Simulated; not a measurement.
# SnH2ClO2F: one molecule under many settings

How do the results and run time of SnH2ClO2F respond when the settings are drawn wide?

Computed with an electronic-structure code, Gaussian basis. Level: the settings change from run to run.

## Step 1: The relaxed structure

The geometry comes from an earlier relaxation with PBE0-D4/def2-TZVP; it is a stationary point, not always the lowest conformer. Sn takes a core potential in def2 sets; no spin-orbit term is included.

7 atoms, charge 0, spin multiplicity 1.

Atoms are counted from 1 here; the program's logs count them from 0.

Bond lengths: O1–Sn2 1.934 Å, O1–H6 0.962 Å, Sn2–O3 1.927 Å, Sn2–F4 1.904 Å, Sn2–Cl5 2.280 Å, O3–H7 0.962 Å. Angles: Sn2–O1–H6 113.0°, O1–Sn2–O3 108.9°, O1–Sn2–F4 106.2°, O1–Sn2–Cl5 115.0°, O3–Sn2–F4 110.9°, O3–Sn2–Cl5 109.2°, F4–Sn2–Cl5 106.6°, Sn2–O3–H7 112.1°.

## Step 2: SPW92/x2c-TZVPPall

Set apart from the defaults: charge +1, multiplicity 2, a grid of angular degree 23, relativity set to scalar, high accuracy.

The input, in.yaml:

```yaml
crystal:
  periodic: [false, false, false]
  atoms:
    - {symbol: O, position_ang: [-1.202677, 0.265379, 1.070612]}
    - {symbol: Sn, position_ang: [0.105744, 0.137051, -0.348133]}
    - {symbol: O, position_ang: [1.749692, -0.555435, 0.380079]}
    - {symbol: F, position_ang: [-0.622708, -1.059628, -1.637026]}
    - {symbol: Cl, position_ang: [0.535284, 2.091059, -1.441585]}
    - {symbol: H, position_ang: [-2.105267, 0.140822, 0.762042]}
    - {symbol: H, position_ang: [1.601332, -1.087250, 1.168311]}
basis:
  gaussian: {orbitals: x2c-TZVPPall, final_grid: {core_spheres: 8, valence_spheres: 7, degree: 23}}
total_charge: 1
magnetization: {spin_polarized: true, initial_magnetization: 1}
hamiltonian: {xc: {name: SPW92}, pseudopotentials: {relativity: scalar}}
accuracy: high
output: {forces: true}
```

Run with:

```sh
$ dft run in.yaml --threads 4 --pin off --events-out ev --progress --plain --max-ram 10444MiB
```

Log, shortened:

```text
Functional definition: SPW92
  name "SPW92"
  cite "Dirac, Proc. Camb. Phil. Soc. 26, 376 (1930) doi:10.1017/S0305004100016108"
  cite "Slater, Phys. Rev. 81, 385 (1951) doi:10.1103/PhysRev.81.385"
  cite "Perdew & Wang, Phys. Rev. B 45, 13244 (1992) doi:10.1103/PhysRevB.45.13244"
[...]
3791 factors; integrals over basis functions are off by at most 3.9e-8 eV
[...]
mean field -187229.77243705 eV, -6880.5672281637 hartree, gradient 2.6e-8 eV, S^2 0.751820; 10 other end points of the search recorded, 0 dependent functions left out
[...]
reference -187229.77244077 eV, -6880.5672283003 hartree; 47, 46 occupied and 176, 177 virtual orbitals, 3791 factors
Total energy: -187229.77244077 eV, -6880.5672283003 hartree
Relativity: scalar
Atom 0 at    -1.202677     0.265379     1.070612 Å, force     0.726497     0.332558     0.696550 eV/Å
Atom 1 at     0.105744     0.137051    -0.348133 Å, force    -0.333467    -0.485047    -1.152322 eV/Å
Atom 2 at     1.749692    -0.555435     0.380079 Å, force     0.475656     0.515921    -0.577293 eV/Å
Atom 3 at    -0.622708    -1.059628    -1.637026 Å, force     0.193358     0.330502     0.335678 eV/Å
Atom 4 at     0.535284     2.091059    -1.441585 Å, force     0.063639     0.233307    -0.035700 eV/Å
Atom 5 at    -2.105267     0.140822     0.762042 Å, force    -1.177161    -0.189833    -0.230233 eV/Å
Atom 6 at     1.601332    -1.087250     1.168311 Å, force     0.051479    -0.737408     0.963320 eV/Å
Dipole moment:    -0.132134     0.134188     0.494762 e Å
```

Wall time 20 s (4 threads of Arm Neoverse V2, shared host); peak memory 1.2 GiB.

Largest force 1.294 eV/Å, ⟨S²⟩ 0.752.

## Step 3: PBE0-DH/def2-SVPD

This run has atoms shaken by 0.03 Å, a point charge of 0.50 e beside it, the search for lower states set to light.

The input, in.yaml:

```yaml
crystal:
  periodic: [false, false, false]
  atoms:
    - {symbol: O, position_ang: [-1.209408, 0.217103, 1.102583]}
    - {symbol: Sn, position_ang: [0.099796, 0.146352, -0.338931]}
    - {symbol: O, position_ang: [1.735634, -0.575169, 0.363653]}
    - {symbol: F, position_ang: [-0.676425, -1.017207, -1.621804]}
    - {symbol: Cl, position_ang: [0.558975, 2.163116, -1.423131]}
    - {symbol: H, position_ang: [-2.115000, 0.136428, 0.742193]}
    - {symbol: H, position_ang: [1.575837, -1.098907, 1.148735]}
basis:
  gaussian: {orbitals: def2-SVPD, point_charges: [{charge: 0.50, position_ang: [5.706, 0.169, -0.034]}]}
hamiltonian: {xc: {name: PBE0-DH}}
scf: {lower_state_search: light}
output: {forces: true}
```

Launched as before.

Log, shortened:

```text
Functional definition: PBE0-DH
  name "PBE0-DH"
  cite "Brémond & Adamo, J. Chem. Phys. 135, 024106 (2011) doi:10.1063/1.3604569"
  cite "Perdew, Burke & Ernzerhof, Phys. Rev. Lett. 77, 3865 (1996) doi:10.1103/PhysRevLett.77.3865"
[...]
1492 factors; integrals over basis functions are off by at most 1.2e-3 eV
[...]
mean field -25173.39260769 eV, -925.1051151941 hartree, gradient 5.4e-6 eV, S^2 0.000000; 0 other end points of the search recorded, 0 dependent functions left out
12 core orbitals not correlated: weight in the atoms' cores, before any rotation towards them, 1.000 or more for the frozen orbitals, at most 0.000 for the correlated occupied ones
reference -25173.39263440 eV, -925.1051161759 hartree; 21, 21 occupied and 111, 111 virtual orbitals, 1492 factors
second order -29.27544887 eV of doubles, -0.00000000 eV of singles
[...]
Total energy: -25177.05206551 eV, -925.2395977887 hartree
Atom 0 at    -1.209408     0.217103     1.102583 Å, force    -0.742617    -0.018096    -0.402429 eV/Å
Atom 1 at     0.099796     0.146352    -0.338931 Å, force    -0.507002     1.029965    -0.155900 eV/Å
Atom 2 at     1.735634    -0.575169     0.363653 Å, force     0.758211    -0.138178     0.155404 eV/Å
Atom 3 at    -0.676425    -1.017207    -1.621804 Å, force    -0.139903    -0.338833    -0.452877 eV/Å
Atom 4 at     0.558975     2.163116    -1.423131 Å, force    -0.037770    -0.440835     0.231812 eV/Å
Atom 5 at    -2.115000     0.136428     0.742193 Å, force     0.691739     0.073150     0.450714 eV/Å
Atom 6 at     1.575837    -1.098907     1.148735 Å, force     0.035006    -0.163728     0.180921 eV/Å
Dipole moment:    -0.330300    -0.051272     0.306109 e Å
```

Run time: 7 s. Hardware: 4 threads of Arm Neoverse V2, shared host; peak memory 0.55 GiB.

Largest force 1.159 eV/Å, dipole 2.18 D.

## Step 4: PBE/def2-SVP

This run has charge -1, multiplicity 2.

The input, in.yaml:

```yaml
crystal:
  periodic: [false, false, false]
  atoms:
    - {symbol: O, position_ang: [-1.202677, 0.265379, 1.070612]}
    - {symbol: Sn, position_ang: [0.105744, 0.137051, -0.348133]}
    - {symbol: O, position_ang: [1.749692, -0.555435, 0.380079]}
    - {symbol: F, position_ang: [-0.622708, -1.059628, -1.637026]}
    - {symbol: Cl, position_ang: [0.535284, 2.091059, -1.441585]}
    - {symbol: H, position_ang: [-2.105267, 0.140822, 0.762042]}
    - {symbol: H, position_ang: [1.601332, -1.087250, 1.168311]}
basis:
  gaussian: {orbitals: def2-SVP}
total_charge: -1
magnetization: {spin_polarized: true, initial_magnetization: 1}
hamiltonian: {xc: {name: PBE}}
```

Same command.

Log:

```text
Functional definition: PBE
  name "PBE"
  cite "Perdew, Burke & Ernzerhof, Phys. Rev. Lett. 77, 3865 (1996) doi:10.1103/PhysRevLett.77.3865"
  parent pbe
  parameter kappa = 0.804
  parameter beta = 0.06672455060314922
  exchange = pbe_x(kappa = kappa, mu = beta*pi^2/3)
  correlation = pbe_c(beta = beta)
1036 factors; their error is unknown
mean field evaluation 1: about -25172.8216 eV, gradient 4.0e1 eV
mean field evaluation 2: about -25131.5533 eV, gradient 1.1e2 eV
mean field evaluation 4: about -25178.3508 eV, gradient 9.2e0 eV
mean field evaluation 8: about -25178.6338 eV, gradient 1.7e-1 eV
mean field evaluation 16: about -25178.5988 eV, gradient 1.4e-4 eV
mean field -25178.59884168 eV, -925.2964407646 hartree, gradient 1.3e-5 eV, S^2 0.750603; 0 other end points of the search recorded, 0 dependent functions left out
reference -25178.59888105 eV, -925.2964422114 hartree; 34, 33 occupied and 62, 63 virtual orbitals, 1036 factors
Total energy: -25178.59888105 eV, -925.2964422114 hartree
```

Wall time 1.2 s (4 threads of Arm Neoverse V2, shared host).

⟨S²⟩ 0.751.

## Step 5: revPBE/def2-mTZVPP

in.yaml: that of step 4 with these lines changed.

```diff
@@ -11,5 +11,4 @@
 basis:
-  gaussian: {orbitals: def2-SVP}
-total_charge: -1
-magnetization: {spin_polarized: true, initial_magnetization: 1}
-hamiltonian: {xc: {name: PBE}}
+  gaussian: {orbitals: def2-mTZVPP}
+hamiltonian: {xc: {name: revPBE}}
+output: {forces: true}
```

Launched as before.

Log, shortened:

```text
Functional definition: revPBE
  name "revPBE"
  cite "Zhang & Yang, Phys. Rev. Lett. 80, 890 (1998) doi:10.1103/PhysRevLett.80.890"
  cite "Perdew, Burke & Ernzerhof, Phys. Rev. Lett. 77, 3865 (1996) doi:10.1103/PhysRevLett.77.3865"
[...]
1209 factors; their error is unknown
[...]
mean field -25200.32103819 eV, -926.0947167622 hartree, gradient 5.3e-5 eV, S^2 0.000000; 0 other end points of the search recorded, 0 dependent functions left out
[...]
reference -25200.32110078 eV, -926.0947190626 hartree; 33, 33 occupied and 112, 112 virtual orbitals, 1209 factors
Total energy: -25200.32110078 eV, -926.0947190626 hartree
Atom 0 at    -1.202677     0.265379     1.070612 Å, force    -0.270884     0.191858     1.179238 eV/Å
Atom 1 at     0.105744     0.137051    -0.348133 Å, force     0.029493     0.361147    -0.037224 eV/Å
Atom 2 at     1.749692    -0.555435     0.380079 Å, force     1.239052    -0.075037    -0.030879 eV/Å
Atom 3 at    -0.622708    -1.059628    -1.637026 Å, force    -0.509504    -0.848207    -0.958838 eV/Å
Atom 4 at     0.535284     2.091059    -1.441585 Å, force     0.201276     0.792061    -0.442395 eV/Å
Atom 5 at    -2.105267     0.140822     0.762042 Å, force    -0.577641    -0.078797    -0.214530 eV/Å
Atom 6 at     1.601332    -1.087250     1.168311 Å, force    -0.111791    -0.343025     0.504628 eV/Å
Dipole moment:    -0.197819    -0.069835     0.327788 e Å
```

It took 1.2 s on 4 threads of Arm Neoverse V2, shared host.

Largest force 1.378 eV/Å, dipole 1.87 D.

## Step 6: BHLYP/def2-mTZVPP

Set apart from the defaults: D3(BJ) dispersion, high accuracy.

in.yaml: that of step 5 with these lines changed.

```diff
@@ -12,3 +12,4 @@
   gaussian: {orbitals: def2-mTZVPP}
-hamiltonian: {xc: {name: revPBE}}
+hamiltonian: {xc: {name: BHLYP}, dispersion: d3bj}
+accuracy: high
 output: {forces: true}
```

The command is unchanged.

Log, shortened:

```text
Functional definition: BHLYP
  name "BHLYP"
  cite "Becke, J. Chem. Phys. 98, 1372 (1993) doi:10.1063/1.464304"
  cite "Becke, Phys. Rev. A 38, 3098 (1988) doi:10.1103/PhysRevA.38.3098"
  cite "Lee, Yang & Parr, Phys. Rev. B 37, 785 (1988) doi:10.1103/PhysRevB.37.785"
[...]
2843 factors; integrals over basis functions are off by at most 5.6e-9 eV
[...]
mean field -25198.70684225 eV, -926.0353961556 hartree, gradient 3.4e-8 eV, S^2 0.000000; 0 other end points of the search recorded, 0 dependent functions left out
[...]
reference -25198.70687168 eV, -926.0353972374 hartree; 33, 33 occupied and 112, 112 virtual orbitals, 2843 factors
Total energy: -25198.94514984 eV, -926.0441537980 hartree
Atom 0 at    -1.202677     0.265379     1.070612 Å, force    -0.448232    -0.054770    -0.187718 eV/Å
Atom 1 at     0.105744     0.137051    -0.348133 Å, force     0.022403    -0.078258     0.057553 eV/Å
Atom 2 at     1.749692    -0.555435     0.380079 Å, force    -0.075457    -0.263472     0.402110 eV/Å
Atom 3 at    -0.622708    -1.059628    -1.637026 Å, force    -0.035013    -0.039783    -0.060796 eV/Å
Atom 4 at     0.535284     2.091059    -1.441585 Å, force     0.029672     0.165177    -0.095746 eV/Å
Atom 5 at    -2.105267     0.140822     0.762042 Å, force     0.351414     0.064213     0.213111 eV/Å
Atom 6 at     1.601332    -1.087250     1.168311 Å, force     0.155213     0.206892    -0.328513 eV/Å
Dipole moment:    -0.217839    -0.047685     0.328021 e Å
```

It took 7 s on 4 threads of Arm Neoverse V2, shared host; peak memory 0.7 GiB.

Largest force 0.489 eV/Å, dipole 1.91 D.

## Step 7: wPBEh/def2-TZVP

in.yaml: that of step 6 with these lines changed.

```diff
@@ -11,5 +11,3 @@
 basis:
-  gaussian: {orbitals: def2-mTZVPP}
-hamiltonian: {xc: {name: BHLYP}, dispersion: d3bj}
-accuracy: high
-output: {forces: true}
+  gaussian: {orbitals: def2-TZVP}
+hamiltonian: {xc: {name: wPBEh}}
```

The command is unchanged.

Log, shortened:

```text
Functional definition: wPBEh
  name "wPBEh"
  cite "Heyd, Scuseria & Ernzerhof, J. Chem. Phys. 118, 8207 (2003) doi:10.1063/1.1564060"
  cite "Krukau, Vydrov, Izmaylov & Scuseria, J. Chem. Phys. 125, 224106 (2006) doi:10.1063/1.2404663"
  cite "Heyd & Scuseria, J. Chem. Phys. 120, 7274 (2004) doi:10.1063/1.1668634"
  cite "Ernzerhof & Perdew, J. Chem. Phys. 109, 3313 (1998) doi:10.1063/1.476928"
  cite "Perdew, Burke & Ernzerhof, Phys. Rev. Lett. 77, 3865 (1996) doi:10.1103/PhysRevLett.77.3865"
  parent pbe
[...]
1275 factors; their error is unknown
80 factors; integrals over basis functions are off by at most 2.8e-7 eV
[...]
mean field -25194.47661877 eV, -925.8799383103 hartree, gradient 4.1e-5 eV, S^2 0.000000; 0 other end points of the search recorded, 0 dependent functions left out
reference -25194.47666489 eV, -925.8799400051 hartree; 33, 33 occupied and 159, 159 virtual orbitals, 1275 factors
Total energy: -25194.47666489 eV, -925.8799400051 hartree
```

Wall time 1.9 s (4 threads of Arm Neoverse V2, shared host); peak memory 0.41 GiB.

## Step 8: B97M-V/def2-mTZVPP

Set apart from the defaults: charge +1, multiplicity 2, density fitting with def2-universal-jkfit.

in.yaml: that of step 7 with these lines changed.

```diff
@@ -11,3 +11,5 @@
 basis:
-  gaussian: {orbitals: def2-TZVP}
-hamiltonian: {xc: {name: wPBEh}}
+  gaussian: {orbitals: def2-mTZVPP, fitting: {mean_field: def2-universal-jkfit}}
+total_charge: 1
+magnetization: {spin_polarized: true, initial_magnetization: 1}
+hamiltonian: {xc: {name: B97M-V}}
```

The command is unchanged.

Log, shortened:

```text
Functional definition: B97M-V
  name "B97M-V"
  cite "Mardirossian & Head-Gordon, J. Chem. Phys. 142, 074111 (2015) doi:10.1063/1.4907719"
  cite "Becke, J. Chem. Phys. 107, 8554 (1997) doi:10.1063/1.475007"
  cite "Vydrov & Van Voorhis, J. Chem. Phys. 133, 244103 (2010) doi:10.1063/1.3521275"
  # Of w^i u^j: cxij and so on, Table III.
[...]
  gx(w, u) = cx00 + cx01*u + cx02*u^2 + (cx10 + cx11*u)*w
  gss(w, u) = css00 + css02*u^2 + css10*w + (css32*w^3 + css42*w^4)*u^2
  gos(w, u) = cos00 + cos01*u + cos03*u^3 + cos10*w + cos32*w^3*u^2
[...]
      + integral(e_c_pw_mod_opposite_spin*gos(b97_w_opposite, b97_u_opposite)) + vv10(b, c)
613 factors; integrals over basis functions are off by at most 1.6e0 eV
[...]
mean field -25186.98173048 eV, -925.6045062458 hartree, gradient 2.0e-6 eV, S^2 0.754849; 20 other end points of the search recorded, 0 dependent functions left out
reference -25186.98178717 eV, -925.6045083292 hartree; 33, 32 occupied and 112, 113 virtual orbitals, 613 factors
Total energy: -25186.98178717 eV, -925.6045083292 hartree
```

Run time: 46 s. Hardware: 4 threads of Arm Neoverse V2, shared host; peak memory 0.45 GiB.

⟨S²⟩ 0.755.

## Step 9: wB97M-V/def2-SVPD

This run has unrestricted orbitals, relativity set to scalar.

in.yaml: that of step 8 with these lines changed.

```diff
@@ -11,5 +11,5 @@
 basis:
-  gaussian: {orbitals: def2-mTZVPP, fitting: {mean_field: def2-universal-jkfit}}
-total_charge: 1
-magnetization: {spin_polarized: true, initial_magnetization: 1}
-hamiltonian: {xc: {name: B97M-V}}
+  gaussian: {orbitals: def2-SVPD}
+magnetization: {spin_polarized: true, initial_magnetization: 0}
+hamiltonian: {xc: {name: wB97M-V}, pseudopotentials: {relativity: scalar}}
+output: {forces: true}
```

Same command.

Log, shortened:

```text
Functional definition: wB97M-V
  name "wB97M-V"
  cite "Mardirossian & Head-Gordon, J. Chem. Phys. 144, 214110 (2016) doi:10.1063/1.4952647"
  cite "Becke, J. Chem. Phys. 107, 8554 (1997) doi:10.1063/1.475007"
  cite "Vydrov & Van Voorhis, J. Chem. Phys. 133, 244103 (2010) doi:10.1063/1.3521275"
  # Of w^i u^j: cxij and so on, Table III.
[...]
  gx(w, u) = 1 - cx + cx01*u + cx10*w
  gss(w, u) = css00 + css04*u^4 + css10*w + css20*w^2 + css43*w^4*u^3
  gos(w, u) = cos00 + cos10*w + (cos20 + cos21*u)*w^2 + (cos60 + cos61*u)*w^6
[...]
      + integral(e_c_pw_mod_opposite_spin*gos(b97_w_opposite, b97_u_opposite)) + vv10(b, c)
1492 factors; integrals over basis functions are off by at most 1.1e-3 eV
475 factors; integrals over basis functions are off by at most 2.5e-5 eV
[...]
mean field -25226.98376500 eV, -927.0745539001 hartree, gradient 6.3e-5 eV, S^2 0.000000; 0 other end points of the search recorded, 0 dependent functions left out
[...]
reference -25226.98382549 eV, -927.0745561228 hartree; 33, 33 occupied and 111, 111 virtual orbitals, 1492 factors
Total energy: -25226.98382549 eV, -927.0745561228 hartree
Relativity: scalar
Atom 0 at    -1.202677     0.265379     1.070612 Å, force    -0.285671     0.039022     0.434222 eV/Å
Atom 1 at     0.105744     0.137051    -0.348133 Å, force     0.125773     0.302205     0.011625 eV/Å
Atom 2 at     1.749692    -0.555435     0.380079 Å, force     0.524168    -0.137081     0.151189 eV/Å
Atom 3 at    -0.622708    -1.059628    -1.637026 Å, force    -0.313094    -0.491428    -0.541123 eV/Å
Atom 4 at     0.535284     2.091059    -1.441585 Å, force     0.095833     0.428364    -0.250826 eV/Å
Atom 5 at    -2.105267     0.140822     0.762042 Å, force    -0.219894    -0.004764     0.031503 eV/Å
Atom 6 at     1.601332    -1.087250     1.168311 Å, force     0.072885    -0.136318     0.163409 eV/Å
Dipole moment:    -0.213540    -0.046792     0.319935 e Å
```

It took 12 s on 4 threads of Arm Neoverse V2, shared host; peak memory 0.91 GiB.

Largest force 0.795 eV/Å, dipole 1.86 D, ⟨S²⟩ 0.000.

## Step 10: The runs in one table

```
             level  charge  multiplicity              geometry  functions  energy (eV)   time
SPW92/x2c-TZVPPall       1             2               relaxed        223  -187229.772   20 s
 PBE0-DH/def2-SVPD       0             1  shaken, point charge        144   -25177.052    7 s
      PBE/def2-SVP      -1             2               relaxed         96   -25178.599  1.2 s
revPBE/def2-mTZVPP       0             1               relaxed        145   -25200.321  1.2 s
 BHLYP/def2-mTZVPP       0             1               relaxed        145   -25198.945    7 s
   wPBEh/def2-TZVP       0             1               relaxed        192   -25194.477  1.9 s
B97M-V/def2-mTZVPP       1             2               relaxed        145   -25186.982   46 s
 wB97M-V/def2-SVPD       0             1               relaxed        144   -25226.984   12 s
```

## Step 11: Outcome

| quantity | value |
| --- | --- |
| runs | 8 |
| quickest | revPBE/def2-mTZVPP, 1.2 s |
| slowest | B97M-V/def2-mTZVPP, 46 s |
| spread of total energies, same state and geometry | 32.5 eV |
| dipole, same state and geometry | 1.86 to 1.91 D |

**Reading.** Run time spans a factor of 38, from revPBE/def2-mTZVPP to B97M-V/def2-mTZVPP. Total energies of the same state differ by 33 eV between levels (basis, cores and relativity included), so only differences within one level mean anything. Relativity, where set, shifts totals too. At the PBE0-D4/def2-TZVP geometry and in the same state, other levels leave forces up to 1.38 eV/Å (revPBE/def2-mTZVPP). The dipole changes by 2 % between the lowest and highest value.
